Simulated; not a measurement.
**TiRh: fixed spin moment**

Does TiRh want a moment, and how stiff is it? The total moment is held at a row of values. The runs shown use PAW.

Method: DFT, PBE, PAW with the program's default frozen-core files, scalar-relativistic.

## (1) Starting point

Symmetry: Pm-3m, No. 221, cubic system. Conventional cell: a = 3.115 Å, b = 3.115 Å, c = 3.115 Å, α = 90.00°, β = 90.00°, γ = 90.00°. Ti (site symmetry m-3m) has 8 Rh at 2.70 Å as nearest neighbours. Around Rh (site symmetry m-3m) lie 8 Ti at 2.70 Å.

Structure file:

```cif
data_structure
_symmetry_space_group_name_H-M 'P 1'
_symmetry_Int_Tables_number 1
_cell_length_a 3.1152
_cell_length_b 3.1152
_cell_length_c 3.1152
_cell_angle_alpha 90.000
_cell_angle_beta 90.000
_cell_angle_gamma 90.000
_cell_volume 30.23
loop_
_atom_site_label
_atom_site_type_symbol
_atom_site_fract_x
_atom_site_fract_y
_atom_site_fract_z
_atom_site_occupancy
Ti1 Ti 0.50000 0.50000 0.50000 1
Rh1 Rh 0.00000 0.00000 0.00000 1
```

Atoms are numbered in the order of the input: Ti1, Rh2.

## (2) Free moments from the typed start, PAW

Contents of input.yaml:

```yaml
crystal:
  lattice:
    - [3.115202, 0.0, 0.0]
    - [0.0, 3.115202, 0.0]
    - [0.0, 0.0, 3.115202]
  atoms:
    - { symbol: Ti, position: [0.5, 0.5, 0.5], spin: 1.0 }
    - { symbol: Rh, position: [0.0, 0.0, 0.0], spin: 1.0 }
magnetization:
  spin_polarized: true
kpoints:
  mp_grid: { grid: [12, 12, 12] }
scf:
  occupations: { method: fermi_dirac, width: 0.05 }
  lower_state_search: "off"
hamiltonian:
  xc: pbe
  pseudopotentials: { kind: paw }
output:
  forces: true
  stress: true
  eigenvalues: true
  populations: true
  dos: { projected: true, de: 0.1, e_range: [-8, 5] }
  write_density: true
  write_potential: true
  elf: true
  volumetric_format: npy
```

Run with:

```
dft run input.yaml --threads 1 --pin off --max-ram 3072MiB --backend cpu --events-out ev --progress --plain --runs-dir out
```

Output, cut to the lines that bear on the results:

```text
[...]
Pseudopotentials: kind: paw
Pseudopotential: Ti, paw, valence charge 12, recommended cutoff 420 eV (normal)
Pseudopotential: Rh, paw, valence charge 17, recommended cutoff 420 eV (normal)
Functional definition: PBE
[...]
Crystal: 2 atoms, lattice volume = 30.231 Å³
Basis set: ecut = 420 eV, 619 PW (Γ), exchange–correlation on 48×48×48 points (8 copies of the dense FFT grid, shifted against one another)
Bands: 20, of which v1, the nominal top of the filled ones, is band 15 counted from 1 (14 counted from 0)
Symmetry: 48 space group operations
Space group: Pm-3m (ITA 221), of the structure as read, at distance tolerance 3.1e-5 Å
Magnetic group: BNS 221.92 (UNI 1594), of the structure as read, at distance tolerance 3.1e-5 Å
k-points: 84 of 1728
[...]
Starting moments: Σ|m| = 2 μB on 2 of 2 sites
[...]
WARN: the starting moments were not kept: the SCF closed with an absolute magnetisation of 3.6e-6 μB, where they sum to 2 μB in size (2 sites). That is at most 0.1 of that sum. Measured as dr2_m measures the in/out step, that magnetisation stands 4.5e-12 eV from none, at or under the [...]
Per-site moments (μB) at R_I (Å): [(2.4102958386327293e-6, 1.1128606788420377), (-4.443994891735377e-7, 1.1128606788420377)]
Free energy (F): -8904.011615 eV
[...]
E sigma→0 (E₀):  -8904.000094 eV
Entropy (-TS):   -0.023042 eV (-11.521 meV/atom)
Fermi energy:    18.364962 eV
[...]
--- Forces (eV/Å), atoms counted from 1 ---
  atom   1  Ti     0.00000000    -0.00000000    -0.00000000
  atom   2  Rh    -0.00000000    -0.00000000    -0.00000000
[...]
--- Stress (GPa, compression-positive) ---
       -0.988386       0.000000       0.000000
        0.000000      -0.988386       0.000000
        0.000000       0.000000      -0.988386
  P = ⅓ Tr σ = -0.9884 GPa (-9.884 kbar)
--- Band table (eV; the first three rows and the last of 168) ---
[... band rows left out ...]
[...]
--- Löwdin populations: 2 sites ---
  site symbol       q [e]    m [muB]
     0     Ti     11.6206     0.0000
     1     Rh     17.1444    -0.0000
  spilling = 0.008104 (of n_electrons = 29.000000)
```

Wall time 14 s (1 thread of Arm Neoverse V2, shared host); peak memory 0.36 GiB.

In short: total moment 0.00 μB; site moments Ti1 0.00, Rh2 0.00 μB; pressure -0.99 GPa; no gap.

States per cell in windows of 1 eV (zero at the Fermi level; grid of 0.10 eV, so sharp peaks spill over the borders):

```
from  to  total  Rh 4d  Ti 3d
  -8  -7   0.02   0.00   0.00
  -7  -6   0.17   0.00   0.00
  -6  -5   0.53   0.13   0.04
  -5  -4   3.01   1.94   0.55
  -4  -3   3.62   2.78   0.65
  -3  -2   3.34   2.54   0.53
  -2  -1   1.10   0.42   0.40
  -1   0   1.02   0.39   0.52
   0   1   4.25   0.95   2.98
   1   2   2.39   0.32   1.90
   2   3   2.05   0.28   1.64
```

Density in a lattice plane of the grid's cell (edges 3.12 and 3.12 Å, at 0.000 of the third edge), which holds Rh.

Ten even steps from '0' (0.17 e/Å³) to '9' (15.14 e/Å³):
```
987532100000000000123578
765431000000000000013456
544321000000000000012344
222110000000000000001122
111000000000000000000011
000000000000000000000000
000000000000000000000000
000000000000000000000000
000000000000000000000000
000000000000000000000000
000000000000000000000000
000000000000000000000000
000000000000000000000000
000000000000000000000000
111000000000000000000011
222110000000000000001122
544321000000000000012344
765431000000000000013456
987532100000000000123578
997642100000000000124679
```
Columns run along the first of these edges and rows up along the second, over one cell in 24 and 20 even steps from the bottom left corner. Atoms in the plane (fractional): Rh at (0.00, 0.00).

ELF in the same plane.

Ten even steps from '0' (0.21) to '9' (0.78):
```
999986410001210001468999
999875310012221001357899
888764210012221001246788
766542111122322111124566
443221011223332211012234
111100112222322221100111
000001122222222222110000
000112222221112222221100
111222322211111222322211
222223332211011223332222
111222322211111222322211
000112222221112222221100
000001122222222222110000
111100112222322221100111
443221011223332211012234
766542111122322111124566
888764210012221001246788
999875310012221001357899
999986410001210001468999
999986410001210001468999
```
Columns run along the first of these edges and rows up along the second, over one cell in 24 and 20 even steps from the bottom left corner. Atoms in the plane (fractional): Rh at (0.00, 0.00).

Both are smooth fields of the valence electrons: close to the nuclei they are not physical.

## (3) No spin polarisation, PAW

Contents of input.yaml:

```yaml
crystal:
  lattice:
    - [3.115202, 0.0, 0.0]
    - [0.0, 3.115202, 0.0]
    - [0.0, 0.0, 3.115202]
  atoms:
    - { symbol: Ti, position: [0.5, 0.5, 0.5] }
    - { symbol: Rh, position: [0.0, 0.0, 0.0] }
kpoints:
  mp_grid: { grid: [12, 12, 12] }
scf:
  occupations: { method: fermi_dirac, width: 0.05 }
  lower_state_search: "off"
hamiltonian:
  xc: pbe
  pseudopotentials: { kind: paw }
output:
  forces: true
  stress: true
  eigenvalues: true
  populations: true
  dos: { projected: true, de: 0.1, e_range: [-8, 5] }
```

Run with:

```
dft run input.yaml --threads 1 --pin off --max-ram 3072MiB --backend cpu --events-out ev --progress --plain --runs-dir out
```

Output:

```text
Engine: dft
Pseudopotentials: kind: paw
Pseudopotential: Ti, paw, valence charge 12, recommended cutoff 420 eV (normal)
Pseudopotential: Rh, paw, valence charge 17, recommended cutoff 420 eV (normal)
Functional definition: PBE
  parameter kappa = 0.804
  parameter beta = 0.06672455060314922
  exchange = pbe_x(kappa = kappa, mu = beta*pi^2/3)
  correlation = pbe_c(beta = beta)
Crystal: 2 atoms, lattice volume = 30.231 Å³
Basis set: ecut = 420 eV, 619 PW (Γ), exchange–correlation on 48×48×48 points (8 copies of the dense FFT grid, shifted against one another)
Bands: 19, of which v1, the nominal top of the filled ones, is band 15 counted from 1 (14 counted from 0)
Symmetry: 48 space group operations
Space group: Pm-3m (ITA 221), of the structure as read, at distance tolerance 3.1e-5 Å
k-points: 84 of 1728
Non-local potential: Ti, projectors of the file, l = 0: 3, l = 1: 2, l = 2: 3, l = 3: 1
Non-local potential: Rh, projectors of the file, l = 0: 3, l = 1: 2, l = 2: 2, l = 3: 1
PAW form: soft (Blöchl's): semilocal exchange-correlation on the pseudo side does not see the compensation charge
PAW one-centre angular grid: Ti, 590 points (default); XC on 64 Gauss nodes
PAW one-centre angular grid: Rh, 590 points (default); XC on 64 Gauss nodes
Initial density: superposition of atomic densities (neutral atoms: chi_scale 0, normalization atom), corrected by the library's trained network
Initial wavefunctions: pseudopotential atomic-orbital guess
Functional: x = pbe(κ = 0.804, μ = 0.2195149727645171), c = pbe(β = 0.06672455060314922)
SCF iter   1: F=—  HF=-8904.010924 eV  |F-HF|=—  |Δ(HF+E_count)|=         —  Δρ=2.93e-3  dr2=1.14e-3  ethr=1.77e-3  ⟨swp⟩=4.2  Hψ=6249  notcnv=0
preconditioner: auto → none  [metal: Δε(μ)=0.048 eV  Ē_g=4.544 eV  σ=0.050 eV  W_gap=0.23  n_scr=6 (ndim 8)  ℏωp=24.4 eV  f_vac=0.000  D(μ)=2.77/eV (n_scr^D=32)  sad-step TF]
SCF iter   2: F=—  HF=-8904.011599 eV  |F-HF|=—  |Δ(HF+E_count)|=   6.75e-4  Δρ=1.76e-3  dr2=5.42e-4  ethr=3.92e-6  ⟨swp⟩=2.0  Hψ=2817  notcnv=0
SCF iter   3: F=—  HF=-8904.011614 eV  |F-HF|=—  |Δ(HF+E_count)|=   1.41e-5  Δρ=1.10e-4  dr2=2.71e-6  ethr=1.87e-6  ⟨swp⟩=1.1  Hψ=1613  notcnv=0
SCF iter   4: F=—  HF=-8904.011615 eV  |F-HF|=—  |Δ(HF+E_count)|=   1.69e-6  Δρ=4.82e-5  dr2=5.56e-7  ethr=9.36e-9  ⟨swp⟩=2.1  Hψ=2840  notcnv=0
iter 5 did not close the SCF: its close was put off for the readings that it lacked (scf_convergence_deferred on its scf_iter line)
SCF iter   5: F=-8904.011615 eV  HF=-8904.011615 eV  |F-HF|=4.50e-8  |Δ(HF+E_count)|=   1.26e-7  Δρ=1.34e-5  dr2=5.92e-8  ethr=1.92e-9  ⟨swp⟩=2.1  Hψ=2594  notcnv=0
SCF iter   6: F=-8904.011615 eV  HF=-8904.011615 eV  |F-HF|=1.11e-9  |Δ(HF+E_count)|=   3.17e-9  Δρ=2.23e-6  dr2=1.49e-9  ethr=2.04e-10  ⟨swp⟩=2.0  Hψ=4932  notcnv=0
SCF 1 converged in 6 iterations: F = -8904.011615 eV  dr2 = 1.49e-9
SCF converged after 6 iterations
Free energy (F): -8904.011615 eV
Harris-Foulkes:  -8904.011615 eV  (|F-HF|=1.11e-9)
Internal energy: -8903.988573 eV  (E = F + TS)
E sigma→0 (E₀):  -8904.000094 eV
Entropy (-TS):   -0.023042 eV (-11.521 meV/atom)
Fermi energy:    18.364968 eV
--- Per-component energies (eV) ---
  E_band       = -265.580488
  E_kinetic    = 845.981437
  E_local      = -2493.419582  (includes V_loc(G=0)·N_el)
  E_nonlocal   = 361.786050
  E_hartree    = 931.525701
  E_xc         = -320.138254
  E_vxc        = -401.524306  (∫ρ·V_xc dr)
  E_paw        = -4634.115400  (= ΣΔE_a)
  E_vpaw       = -441.457675  (= ΣTr[D̂ρ^β])
  E_aug_tail   = 0.000990  (compensation charges beyond the density's cutoff)
  E_ewald      = -3595.609516
  E_smearing   = -0.023042  (= −TS)
  E_closure    = 0.000000  (closes the sum)
  Σ components = -8904.011615   (vs F -8904.011615, Δ=0.00e0)
--- Forces (eV/Å), atoms counted from 1 ---
  atom   1  Ti     0.00000000    -0.00000000     0.00000000
  atom   2  Rh    -0.00000000    -0.00000000    -0.00000000
  max |Σ_I F_I| component: 5.00e-30 eV/Å
--- Stress (GPa, compression-positive) ---
       -0.988420       0.000000       0.000000
        0.000000      -0.988420       0.000000
        0.000000       0.000000      -0.988420
  P = ⅓ Tr σ = -0.9884 GPa (-9.884 kbar)
--- Band table (eV; the first three rows and the last of 84) ---
  k-point 0: bands = ["-60.5280", "-39.2400", "-28.3955", "-28.3955", "-28.3955", "-15.3845", "-15.3845", "-15.3845", "10.8671", "13.2126", "13.2126", "16.0101", "16.0101", "16.0101", "19.1071", "19.1071", "20.7495", "20.7495", "20.7495"]
  k-point 1: bands = ["-60.5277", "-39.2390", "-28.4007", "-28.3949", "-28.3949", "-15.3983", "-15.3842", "-15.3842", "11.0023", "13.2719", "13.3015", "15.9876", "15.9876", "16.0455", "19.0044", "19.1444", "20.5435", "20.5435", "20.6940"]
  k-point 2: bands = ["-60.5267", "-39.2364", "-28.4147", "-28.3931", "-28.3931", "-15.4361", "-15.3832", "-15.3832", "11.3938", "13.4445", "13.5509", "15.9282", "15.9282", "16.1463", "18.7141", "19.2400", "20.0568", "20.0568", "20.5384"]
  k-point 83: bands = ["-60.5121", "-39.1873", "-28.4621", "-28.4621", "-28.4621", "-15.5474", "-15.5474", "-15.5474", "14.3397", "14.3397", "14.3397", "16.5462", "16.5462", "16.5462", "17.5686", "17.5686", "20.7137", "20.7137", "26.4219"]
--- Löwdin populations: 2 sites ---
  site symbol       q [e]
     0     Ti     11.6206
     1     Rh     17.1444
  spilling = 0.008104 (of n_electrons = 29.000000)
```

It took 2.9 s on 1 thread of Arm Neoverse V2, shared host; peak memory 0.33 GiB.

In short: pressure -0.99 GPa; no gap.

States per cell, counted by energy window (eV from the Fermi level, on a grid of 0.10 eV):

```
from  to  total  Rh 4d  Ti 3d
  -8  -7   0.02   0.00   0.00
  -7  -6   0.17   0.00   0.00
  -6  -5   0.53   0.13   0.04
  -5  -4   3.01   1.94   0.55
  -4  -3   3.62   2.78   0.65
  -3  -2   3.34   2.54   0.53
  -2  -1   1.10   0.42   0.40
  -1   0   1.02   0.39   0.52
   0   1   4.25   0.95   2.98
   1   2   2.39   0.32   1.90
   2   3   2.03   0.28   1.63
```

## (4) Total moment held at 0 μB, PAW

Changes to input.yaml since step 3:

```diff
@@ -8,2 +8,6 @@
     - { symbol: Rh, position: [0.0, 0.0, 0.0] }
+magnetization:
+  spin_polarized: true
+  initial_magnetization: 0.0
+  spin_locking: { lock_magnetization: hard }
 kpoints:
@@ -20,3 +24 @@
   eigenvalues: true
-  populations: true
-  dos: { projected: true, de: 0.1, e_range: [-8, 5] }
```

Run with:

```
dft run input.yaml --threads 1 --pin off --max-ram 3072MiB --backend cpu --events-out ev --progress --plain --runs-dir out
```

Output, cut to the lines that bear on the results:

```text
Warning: output.stress: scf.convergence.dr2_threshold = 1e-7 eV (the SCF's general default) is looser than the 2e-10 eV advised for a printed stress (1e-10 eV for each atom of the cell: 2). What an SCF threshold leaves in a stress goes as its square root, and in the free energy as the [...]
Pseudopotentials: kind: paw
Pseudopotential: Ti, paw, valence charge 12, recommended cutoff 420 eV (normal)
Pseudopotential: Rh, paw, valence charge 17, recommended cutoff 420 eV (normal)
Functional definition: PBE
[...]
Crystal: 2 atoms, lattice volume = 30.231 Å³
[...]
--- Forces (eV/Å), atoms counted from 1 ---
  atom   1  Ti     0.00000000     0.00000000     0.00000000
  atom   2  Rh    -0.00000000    -0.00000000    -0.00000000
[...]
--- Stress (GPa, compression-positive) ---
       -0.988449       0.000000       0.000000
        0.000000      -0.988449       0.000000
        0.000000       0.000000      -0.988449
  P = ⅓ Tr σ = -0.9884 GPa (-9.884 kbar)
--- Band table (eV; the first three rows and the last of 168) ---
  k-point 0 ↑: bands = ["-60.5281", "-39.2400", "-28.3955", "-28.3955", "-28.3955", "-15.3845", "-15.3845", "-15.3845", "10.8671", "13.2126", "13.2126", "16.0101", "16.0101", "16.0101", "19.1071", "19.1071", "20.7495", "20.7495", "20.7495"]
[...]
```

It took 3.4 s on 1 thread of Arm Neoverse V2, shared host; peak memory 0.34 GiB.

Read from it: total moment 0.00 μB; site moments Ti1 0.00, Rh2 0.00 μB; pressure -0.99 GPa; no gap.

## (5) Total moment held at 0.1 μB, PAW

Changes to input.yaml since step 4:

```diff
@@ -6,7 +6,7 @@
   atoms:
-    - { symbol: Ti, position: [0.5, 0.5, 0.5] }
-    - { symbol: Rh, position: [0.0, 0.0, 0.0] }
+    - { symbol: Ti, position: [0.5, 0.5, 0.5], spin: 0.05 }
+    - { symbol: Rh, position: [0.0, 0.0, 0.0], spin: 0.05 }
 magnetization:
   spin_polarized: true
-  initial_magnetization: 0.0
+  initial_magnetization: 0.1
   spin_locking: { lock_magnetization: hard }
```

Run with:

```
dft run input.yaml --threads 1 --pin off --max-ram 3072MiB --backend cpu --events-out ev --progress --plain --runs-dir out
```

Output, cut to the lines that bear on the results:

```text
Warning: output.stress: scf.convergence.dr2_threshold = 1e-7 eV (the SCF's general default) is looser than the 2e-10 eV advised for a printed stress (1e-10 eV for each atom of the cell: 2). What an SCF threshold leaves in a stress goes as its square root, and in the free energy as the [...]
Pseudopotentials: kind: paw
Pseudopotential: Ti, paw, valence charge 12, recommended cutoff 420 eV (normal)
Pseudopotential: Rh, paw, valence charge 17, recommended cutoff 420 eV (normal)
Functional definition: PBE
[...]
Crystal: 2 atoms, lattice volume = 30.231 Å³
[...]
--- Forces (eV/Å), atoms counted from 1 ---
  atom   1  Ti     0.00000000    -0.00000000    -0.00000000
  atom   2  Rh    -0.00000000     0.00000000    -0.00000000
[...]
--- Stress (GPa, compression-positive) ---
       -0.980655       0.000000       0.000000
        0.000000      -0.980655       0.000000
        0.000000       0.000000      -0.980655
  P = ⅓ Tr σ = -0.9807 GPa (-9.807 kbar)
--- Band table (eV; the first three rows and the last of 168) ---
  k-point 0 ↑: bands = ["-60.5419", "-39.2636", "-28.4097", "-28.4097", "-28.4097", "-15.4082", "-15.4082", "-15.4082", "10.8563", "13.1949", "13.1949", "15.9999", "15.9999", "15.9999", "19.0831", "19.0831", "20.7281", "20.7281", "20.7281"]
[...]
```

It took 7 s on 1 thread of Arm Neoverse V2, shared host; peak memory 0.36 GiB.

Result: total moment 0.10 μB; site moments Ti1 0.05, Rh2 0.03 μB; pressure -0.98 GPa; no gap.

## (6) Total moment held at 0.3 μB, PAW

Changes to input.yaml since step 5:

```diff
@@ -6,7 +6,7 @@
   atoms:
-    - { symbol: Ti, position: [0.5, 0.5, 0.5], spin: 0.05 }
-    - { symbol: Rh, position: [0.0, 0.0, 0.0], spin: 0.05 }
+    - { symbol: Ti, position: [0.5, 0.5, 0.5], spin: 0.15 }
+    - { symbol: Rh, position: [0.0, 0.0, 0.0], spin: 0.15 }
 magnetization:
   spin_polarized: true
-  initial_magnetization: 0.1
+  initial_magnetization: 0.3
   spin_locking: { lock_magnetization: hard }
```

Run with:

```
dft run input.yaml --threads 1 --pin off --max-ram 3072MiB --backend cpu --events-out ev --progress --plain --runs-dir out
```

Output, cut to the lines that bear on the results:

```text
Warning: output.stress: scf.convergence.dr2_threshold = 1e-7 eV (the SCF's general default) is looser than the 2e-10 eV advised for a printed stress (1e-10 eV for each atom of the cell: 2). What an SCF threshold leaves in a stress goes as its square root, and in the free energy as the [...]
Pseudopotentials: kind: paw
Pseudopotential: Ti, paw, valence charge 12, recommended cutoff 420 eV (normal)
Pseudopotential: Rh, paw, valence charge 17, recommended cutoff 420 eV (normal)
Functional definition: PBE
[...]
Crystal: 2 atoms, lattice volume = 30.231 Å³
[...]
--- Forces (eV/Å), atoms counted from 1 ---
  atom   1  Ti     0.00000000     0.00000000     0.00000000
  atom   2  Rh    -0.00000000    -0.00000000    -0.00000000
[...]
--- Stress (GPa, compression-positive) ---
       -0.911173       0.000000       0.000000
        0.000000      -0.911173       0.000000
        0.000000       0.000000      -0.911173
  P = ⅓ Tr σ = -0.9112 GPa (-9.112 kbar)
--- Band table (eV; the first three rows and the last of 168) ---
  k-point 0 ↑: bands = ["-60.5759", "-39.2999", "-28.4443", "-28.4443", "-28.4443", "-15.4452", "-15.4452", "-15.4452", "10.8355", "13.1574", "13.1574", "15.9767", "15.9767", "15.9767", "19.0409", "19.0409", "20.6913", "20.6913", "20.6913"]
[...]
```

Wall time 6.8 s (1 thread of Arm Neoverse V2, shared host); peak memory 0.35 GiB.

Read from it: total moment 0.30 μB; site moments Ti1 0.15, Rh2 0.11 μB; pressure -0.91 GPa; no gap.

(Part 1 of 4 ends here.)
